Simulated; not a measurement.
Program: an electronic-structure code.

Input:

```yaml
crystal:
  lattice:
    - [5.792, 0.0, 0.0]
    - [-2.896, 5.016019, 0.0]
    - [0.0, 0.0, 20.09725]
  atoms:
    - { symbol: W, position: [0.0, 0.0, 0.0497581] }
    - { symbol: C, position: [0.3333333, 0.1666667, 0.1203871] }
    - { symbol: W, position: [-5.8e-05, -3.134e-05, 0.19144573] }
    - { symbol: C, position: [0.33333038, 0.16667051, 0.25940227] }
    - { symbol: W, position: [0.00099921, 0.00050608, 0.33351422] }
    - { symbol: C, position: [0.33333837, 0.16666197, 0.38844069] }
    - { symbol: W, position: [0.0, 0.5, 0.0497581] }
    - { symbol: C, position: [0.3333333, 0.6666667, 0.1203871] }
    - { symbol: W, position: [2.53e-06, 0.49999713, 0.19218494] }
    - { symbol: C, position: [0.32975069, 0.66487376, 0.26107384] }
    - { symbol: W, position: [-5.7e-06, 0.50000675, 0.33932721] }
    - { symbol: C, position: [0.34540599, 0.67271178, 0.39952702] }
    - { symbol: W, position: [0.5, 0.0, 0.0497581] }
    - { symbol: C, position: [0.8333333, 0.1666667, 0.1203871] }
    - { symbol: W, position: [0.50003144, -3.145e-05, 0.19144578] }
    - { symbol: C, position: [0.83512686, 0.1702501, 0.26107388] }
    - { symbol: W, position: [0.49949669, 0.00050445, 0.33351227] }
    - { symbol: C, position: [0.82728908, 0.15459404, 0.39952679] }
    - { symbol: W, position: [0.5, 0.5, 0.0497581] }
    - { symbol: C, position: [0.8333333, 0.6666667, 0.1203871] }
    - { symbol: W, position: [0.50003125, 0.50005789, 0.19144573] }
    - { symbol: C, position: [0.83512183, 0.66487847, 0.26107411] }
    - { symbol: W, position: [0.49949494, 0.49900187, 0.33351429] }
    - { symbol: C, position: [0.82730124, 0.67269971, 0.39953389] }
    - { symbol: P, position: [0.66666771, 0.83333208, 0.43984384] }
basis:
  ecutwfc: 420.0
kpoints:
  mp_grid: { grid: [3, 3, 1] }
hamiltonian:
  xc: pbe
  pseudopotentials: { kind: paw, paw: { folder: soft_1 } }
scf:
  occupations: { method: gaussian, width: 0.1 }
  lower_state_search: "off"
neb:
  images: 7
  f_tol: 0.05
  initial_path: idpp
  max_iterations: 25
  optimiser: lbfgs
  constraints: [{ sites: [0, 1, 6, 7, 12, 13, 18, 19] }]
  final_atoms:
    - { symbol: W, position: [0.0, 0.0, 0.04975805] }
    - { symbol: C, position: [0.33333333, 0.16666666, 0.12038712] }
    - { symbol: W, position: [-0.00024535, 0.00024535, 0.19219294] }
    - { symbol: C, position: [0.33174931, 0.16349863, 0.25990047] }
    - { symbol: W, position: [-0.00026276, 0.00026276, 0.33804056] }
    - { symbol: C, position: [0.34510517, 0.19021035, 0.39780478] }
    - { symbol: W, position: [1.0e-08, 0.50000001, 0.04975805] }
    - { symbol: C, position: [0.33333333, 0.66666668, 0.12038712] }
    - { symbol: W, position: [-0.00024534, 0.49950931, 0.19219294] }
    - { symbol: C, position: [0.33174932, 0.66825069, 0.25990047] }
    - { symbol: W, position: [-0.00026275, 0.49947449, 0.33804056] }
    - { symbol: C, position: [0.34510518, 0.65489484, 0.39780478] }
    - { symbol: W, position: [0.49999999, 0.0, 0.04975805] }
    - { symbol: C, position: [0.83333332, 0.16666667, 0.12038712] }
    - { symbol: W, position: [0.50049069, 0.00024535, 0.19219294] }
    - { symbol: C, position: [0.83333332, 0.16666667, 0.26288541] }
    - { symbol: W, position: [0.50052551, 0.00026276, 0.33804056] }
    - { symbol: C, position: [0.83333332, 0.16666667, 0.39456126] }
    - { symbol: W, position: [0.5, 0.50000001, 0.04975805] }
    - { symbol: C, position: [0.83333334, 0.66666668, 0.12038712] }
    - { symbol: W, position: [0.5, 0.50000001, 0.19039039] }
    - { symbol: C, position: [0.83650137, 0.66825069, 0.25990047] }
    - { symbol: W, position: [0.5, 0.50000001, 0.32872168] }
    - { symbol: C, position: [0.80978965, 0.65489484, 0.39780478] }
    - { symbol: P, position: [0.5, 0.50000001, 0.4475657] }
  order_check: true
```

Run as:

```bash
$ dft run input.yaml --threads 4 --pin off --max-ram 10240MiB --backend cpu --events-out ev --progress --plain --runs-dir out
```

**Question.** What happens?

**Answer.** The input was rejected before any iteration.

```
Error: 4 input errors — fix all and re-run
  1. invalid value for `neb.final_atoms`: atom 0 component z is constrained but differs between the endpoints (Δ = -1.005e-6 Å) — what is held must be identical in both
  2. invalid value for `neb.final_atoms`: atom 6 component z is constrained but differs between the endpoints (Δ = -1.005e-6 Å) — what is held must be identical in both
  3. invalid value for `neb.final_atoms`: atom 12 component z is constrained but differs between the endpoints (Δ = -1.005e-6 Å) — what is held must be identical in both
  4. invalid value for `neb.final_atoms`: atom 18 component z is constrained but differs between the endpoints (Δ = -1.005e-6 Å) — what is held must be identical in both
```
